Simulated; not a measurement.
# KCl: response to strain

Aim: deform KCl (equal xy, yz and zx engineering shear strains of -2 %) and compute stress, forces and field gradients with LAPW, PAW and all-electron datasets made for the crystal.

Method: DFT PBE, scalar-relativistic.

### 1 The structure to begin with

Symmetry: Pm-3m, No. 221, cubic system. Conventional cell: a = 3.634 Å, b = 3.634 Å, c = 3.634 Å, α = 90.00°, β = 90.00°, γ = 90.00°. Around K (site symmetry m-3m) lie 8 Cl at 3.15 Å. Around Cl (site symmetry m-3m) lie 8 K at 3.15 Å.

Coordinates:

```
K Cl
1.0
     3.63400    0.00000    0.00000
     0.00000    3.63400    0.00000
     0.00000    0.00000    3.63400
K Cl
1 1
Direct
  0.00000 0.00000 0.00000
  0.50000 0.50000 0.50000
```

Atoms are numbered in the order of the input: K1, Cl2.

### 2 After the deformation

Space group Pm-3m before, R-3m after.

### 3 Full-potential LAPW

Contents of input.yaml:

```yaml
crystal:
  lattice:
    - [3.634, -0.03634, -0.03634]
    - [-0.03634, 3.634, -0.03634]
    - [-0.03634, -0.03634, 3.634]
  atoms:
    - { symbol: K, position: [0.0, 0.0, 0.0] }
    - { symbol: Cl, position: [0.5, 0.5, 0.5] }
kpoints:
  mp_grid: { grid: [7, 7, 7] }
  band_path:
    path:
      - [0.0, 0.0, 0.0]
      - [0.5, 0.0, 0.0]
      - [0.5, -0.5, 0.5]
      - [0.4804921086, -0.5195078914, 0.4804921086]
      - [0.4804921086, 0.4804921086, 0.4804921086]
      - [0.0, 0.0, 0.0]
      - [0.5, -0.5, 0.0]
    npoints: 5
scf:
  occupations: { method: fermi_dirac, width: 0.02 }
hamiltonian:
  xc: pbe
  pseudopotentials: { kind: all_electron, lapw: { basis_error: 0.0005 } }
output:
  forces: true
  stress: true
  eigenvalues: true
```

Run with:

```bash
> dft run input.yaml --threads 1 --pin off --max-ram 3072MiB --backend cpu --events-out ev --progress --plain --runs-dir out
```

What it wrote (excerpt; [...] marks lines left out):

```text
LAPW: plane waves up to 6.423 Å⁻¹, error target 5.0e-4 eV per atom; small_component_spin mean_spin; Cl in spheres of 1.521 Å, 15 of its electrons in bands, Dirac shells []; K in spheres of 1.563 Å, 15 of its electrons in bands, Dirac shells []
[...]
Pseudopotentials: kind: all_electron
Pseudopotential: K, LAPW, valence charge 15, Koelling and Harmon's equation, gaussian nucleus
Pseudopotential: Cl, LAPW, valence charge 15, Koelling and Harmon's equation, gaussian nucleus
Functional definition: PBE
[...]
Crystal: 2 atoms, lattice volume = 47.976 Å³
Basis set: ecut = 157.18288686984394 eV, 215 PW (Γ), exchange–correlation at level 2
Bands: 19, of which v1, the nominal top of the filled ones, is band 15 counted from 1 (14 counted from 0)
Symmetry: 12 space group operations
Space group: R-3m (ITA 166), of the structure as read, at distance tolerance 3.6e-5 Å
k-points: 44 of 343
[...]
SCF iter   1: F=—  HF=-28946.607178 eV  |F-HF|=—  |Δ(HF+E_count)|=         —  Δρ=1.93e-2  dr2=4.02e-1  ethr=1.34e-3  ⟨swp⟩=2.4  Hψ=5285  notcnv=0
[...]
the basis was enlarged: its passes take 194.5 KiB over the memory plan, 1 of 1 planned eigensolver slots
[...]
SCF iter   8: F=-28946.334209 eV  HF=-28946.334209 eV  |F-HF|=1.96e-10  |Δ(HF+E_count)|=   1.23e-8  Δρ=2.21e-6  dr2=3.40e-9  ethr=7.22e-11  ⟨swp⟩=3.0  Hψ=2721  notcnv=0
[...]
NSCF: frozen V_eff on 31 k-points
SCF converged after 8 iterations
Free energy (F): -28946.334209 eV
[...]
E sigma→0 (E₀):  -28946.334209 eV
Fermi energy:    6.940100 eV
[...]
--- Forces (eV/Å), atoms counted from 1 ---
  atom   1  K      0.00000000    -0.00000000     0.00000000
  atom   2  Cl    -0.00000000    -0.00000000     0.00000000
[...]
--- Stress (GPa, compression-positive) ---
        4.523869       0.347774       0.347774
        0.347774       4.523869       0.347774
        0.347774       0.347774       4.523869
  P = ⅓ Tr σ = 4.5239 GPa (45.239 kbar)
--- Band table (eV; the first three rows and the last of 44) ---
  k-point 0: bands = ["-268.2039", "-268.2039", "-268.2014", "-239.4018", "-178.3097", "-178.3097", "-178.3088", "-23.6686", "-8.7758", "-7.0229", "-7.0113", "-7.0113", "3.8950", "3.9164", "3.9164", "9.7221", "10.5034", "10.5034", "14.9777"]
[...]
```

It took 4.3 s on 1 thread of Intel Xeon 6975P-C (Granite Rapids), shared host; peak memory 0.31 GiB.

In short: pressure 4.52 GPa; gap 5.58 eV, indirect from F to Γ.

### 4 PAW on the default files

Contents of input.yaml:

```yaml
crystal:
  lattice:
    - [3.634, -0.03634, -0.03634]
    - [-0.03634, 3.634, -0.03634]
    - [-0.03634, -0.03634, 3.634]
  atoms:
    - { symbol: K, position: [0.0, 0.0, 0.0] }
    - { symbol: Cl, position: [0.5, 0.5, 0.5] }
kpoints:
  mp_grid: { grid: [7, 7, 7] }
scf:
  occupations: { method: fermi_dirac, width: 0.02 }
hamiltonian:
  xc: pbe
  pseudopotentials: { kind: paw }
output:
  forces: true
  stress: true
  eigenvalues: true
  efg: { contact_densities: true }
  write_density: true
  write_potential: true
  elf: true
  volumetric_format: npy
```

Run with:

```bash
> dft run input.yaml --threads 1 --pin off --max-ram 3072MiB --backend cpu --events-out ev --progress --plain --runs-dir out
```

What it wrote (excerpt; [...] marks lines left out):

```text
[...]
Pseudopotentials: kind: paw
Pseudopotential: K, paw, valence charge 9, recommended cutoff 420 eV (normal)
Pseudopotential: Cl, paw, valence charge 7, recommended cutoff 420 eV (normal)
[... 1 set-up line as earlier in the session ...]
[...]
Crystal: 2 atoms, lattice volume = 47.976 Å³
Basis set: ecut = 420 eV, 931 PW (Γ), exchange–correlation on 50×50×50 points (8 copies of the dense FFT grid, shifted against one another)
Bands: 12, of which v1, the nominal top of the filled ones, is band 8 counted from 1 (7 counted from 0)
[... 2 set-up lines as earlier in the session ...]
k-points: 44 of 343
[...]
SCF iter   1: F=—  HF=-2620.966470 eV  |F-HF|=—  |Δ(HF+E_count)|=         —  Δρ=2.84e-4  dr2=5.76e-5  ethr=1.77e-3  ⟨swp⟩=6.2  Hψ=3448  notcnv=0
[...]
Fermi energy:    6.369440 eV
[...]
--- Forces (eV/Å), atoms counted from 1 ---
  atom   1  K     -0.00000000     0.00000000    -0.00000000
  atom   2  Cl     0.00000000    -0.00000000     0.00000000
[...]
--- Stress (GPa, compression-positive) ---
        4.522170       0.347613       0.347613
        0.347613       4.522170       0.347613
        0.347613       0.347613       4.522170
  P = ⅓ Tr σ = 4.5222 GPa (45.222 kbar)
--- PAW observables at the nuclei: V_zz in 10²¹ V/m², potentials from the cell's mean, atoms counted from 1 ---
  atom   1  K  V_zz =    -0.515581   η = 0.0000   by run symmetry: allowed
            electrostatic potential = -2064.798583 V   contact ρ = 34767.295951 e/Å³
  atom   2  Cl V_zz =    -0.172165   η = 0.0000   by run symmetry: allowed
            electrostatic potential = -1775.328473 V   contact ρ = 24093.206556 e/Å³
--- Band table (eV; the first three rows and the last of 44) ---
  k-point 0: bands = ["-24.2389", "-9.3462", "-7.5933", "-7.5817", "-7.5817", "3.3240", "3.3454", "3.3454", "9.1518", "9.9322", "9.9322", "14.4065"]
[...]
```

It took 1.7 s on 1 thread of Intel Xeon 6975P-C (Granite Rapids), shared host; peak memory 0.39 GiB.

In short: pressure 4.52 GPa; gap on the k mesh 5.61 eV (an odd mesh misses the zone boundary); Vzz K1 -0.52 (η = 0.00), Cl2 -0.17 (η = 0.00) (10²¹ V/m²).

The fields are shown in the conventional cell of this run's space group, carried over from its grid by interpolation.

Density in a lattice plane of the grid's cell (edges 5.19 and 6.17 Å, at 0.000 of the third edge), which holds K and Cl.

Values in e/Å³, 12 rows by 10 columns:
```
3.04 1.57 0.21 0.04 0.06 0.07 0.06 0.04 0.21 1.57
0.41 0.21 0.05 0.04 0.07 0.10 0.07 0.04 0.05 0.21
0.10 0.07 0.04 0.03 0.06 0.09 0.06 0.03 0.04 0.07
0.53 0.33 0.11 0.04 0.05 0.06 0.05 0.04 0.11 0.33
1.68 1.30 0.32 0.06 0.03 0.03 0.03 0.06 0.32 1.30
0.02 1.72 0.51 0.08 0.02 0.02 0.02 0.08 0.51 1.72
1.68 1.30 0.32 0.06 0.03 0.03 0.03 0.06 0.32 1.30
0.53 0.33 0.11 0.04 0.05 0.06 0.05 0.04 0.11 0.33
0.10 0.07 0.04 0.03 0.06 0.09 0.06 0.03 0.04 0.07
0.41 0.21 0.05 0.04 0.07 0.10 0.07 0.04 0.05 0.21
3.04 1.57 0.21 0.04 0.06 0.07 0.06 0.04 0.21 1.57
4.11 3.03 0.39 0.04 0.04 0.06 0.04 0.04 0.39 3.03
```
Columns run along the first of these edges and rows up along the second, over one cell in 10 and 12 even steps from the bottom left corner. Atoms in the plane (fractional): K at (0.00, 0.00), Cl at (0.00, 0.50).

ELF in the same plane.

Ten even steps from ' ' (0.01) to '@' (0.87):
```
%%@@@@@@++                      ++@@@@@@
@@@@@@##--      ..::::::..      --##@@@@
%%##**--      ..::------::..      --**##
....          ....::::::....          ..
                                        
####**==::                      ::==**##
@@@@@@%%++::                  ::++%%@@@@
@@@@@@@@%%++..              ..++%%@@@@@@
**##@@@@@@##::              ::##@@@@@@##
..++@@@@@@##--              --##@@@@@@++
**##@@@@@@##::              ::##@@@@@@##
@@@@@@@@%%++..              ..++%%@@@@@@
@@@@@@%%++::                  ::++%%@@@@
####**==::                      ::==**##
                                        
....          ....::::::....          ..
%%##**--      ..::------::..      --**##
@@@@@@##--      ..::::::..      --##@@@@
%%@@@@@@++                      ++@@@@@@
++##@@@@**..                  ..**@@@@##
```
Columns run along the first of these edges and rows up along the second, over one cell in 20 and 20 even steps from the bottom left corner. Atoms in the plane (fractional): K at (0.00, 0.00), Cl at (0.00, 0.50).

Both are smooth fields of the valence electrons: close to the nuclei they are not physical.

Maxima of ELF outside the ion cores: 0.87 in the shell around Cl, 0.8 Å from Cl.

### 5 Datasets made for this crystal

Edit input.yaml of step 4 so:

```diff
@@ -14,3 +14,3 @@
   xc: pbe
-  pseudopotentials: { kind: paw }
+  pseudopotentials: { kind: all_electron, datasets: crystal }
 output:
@@ -20,5 +20 @@
   efg: { contact_densities: true }
-  write_density: true
-  write_potential: true
-  elf: true
-  volumetric_format: npy
```

Run with:

```bash
> dft run input.yaml --threads 1 --pin off --max-ram 3072MiB --backend cpu --events-out ev --progress --plain --runs-dir out
```

What it wrote (excerpt; [...] marks lines left out):

```text
[...]
[... 1 set-up line as earlier in the session ...]
Pseudopotential: K, paw, valence charge 9, recommended cutoff 260 eV (normal), Koelling and Harmon's equation, gaussian nucleus
Pseudopotential: Cl, paw, valence charge 7, recommended cutoff 260 eV (normal), Koelling and Harmon's equation, gaussian nucleus
[... 1 set-up line as earlier in the session ...]
[...]
Crystal: 2 atoms, lattice volume = 47.976 Å³
Basis set: ecut = 260 eV, 455 PW (Γ), exchange–correlation on 40×40×40 points (8 copies of the dense FFT grid, shifted against one another)
Bands: 12, of which v1, the nominal top of the filled ones, is band 8 counted from 1 (7 counted from 0)
[... 2 set-up lines as earlier in the session ...]
k-points: 44 of 343
[...]
--- Forces (eV/Å), atoms counted from 1 ---
  atom   1  K     -0.00000000    -0.00000000     0.00000000
  atom   2  Cl     0.00000000    -0.00000000     0.00000000
[...]
--- Stress (GPa, compression-positive) ---
        4.523534       0.347570       0.347570
        0.347570       4.523534       0.347570
        0.347570       0.347570       4.523534
  P = ⅓ Tr σ = 4.5235 GPa (45.235 kbar)
--- PAW observables at the nuclei: V_zz in 10²¹ V/m², potentials from the cell's mean, atoms counted from 1 ---
  atom   1  K  V_zz =    -0.506845   η = 0.0000   by run symmetry: allowed
            electrostatic potential = -2064.768431 V   contact ρ = 34807.667929 e/Å³
  atom   2  Cl V_zz =    -0.170114   η = 0.0000   by run symmetry: allowed
            electrostatic potential = -1775.222002 V   contact ρ = 24118.044609 e/Å³
--- Band table (eV; the first three rows and the last of 44) ---
  k-point 0: bands = ["-23.6686", "-8.7759", "-7.0229", "-7.0113", "-7.0113", "3.8949", "3.9163", "3.9163", "9.7222", "10.5034"]
[...]
```

Wall time 2.8 s (1 thread of Intel Xeon 6975P-C (Granite Rapids), shared host); peak memory 0.41 GiB.

Read from it: pressure 4.52 GPa; gap on the k mesh 5.61 eV (an odd mesh misses the zone boundary); Vzz K1 -0.51 (η = 0.00), Cl2 -0.17 (η = 0.00) (10²¹ V/m²).

### 6 Stress and forces compared

Stress (GPa, compression positive):

```csv
method,xx,yy,zz,yz,xz,xy
LAPW,4.52,4.52,4.52,0.35,0.35,0.35
PAW,4.52,4.52,4.52,0.35,0.35,0.35
crystal datasets,4.52,4.52,4.52,0.35,0.35,0.35
```

```
          method  pressure (GPa)  gap on the k mesh (eV)  Vzz K1 (10²¹ V/m²)  Vzz Cl2 (10²¹ V/m²)  SCF cycles, all passes
            LAPW            4.52                    5.61                   –                    –                       8
             PAW            4.52                    5.61               -0.52                -0.17                       6
crystal datasets            4.52                    5.61               -0.51                -0.17                       8
```

### 7 What came out

| quantity | value |
| --- | --- |
| pressure | LAPW 4.52, PAW 4.52, crystal datasets 4.52 GPa |
| largest shear or deviatoric stress (LAPW) | 0.35 GPa |

In words: No run of the undeformed cell stands beside it, so the pressure holds what the given cell had before the change. PAW: stress within 0.01 GPa of LAPW. Crystal datasets: stress within 0.01 GPa of LAPW.
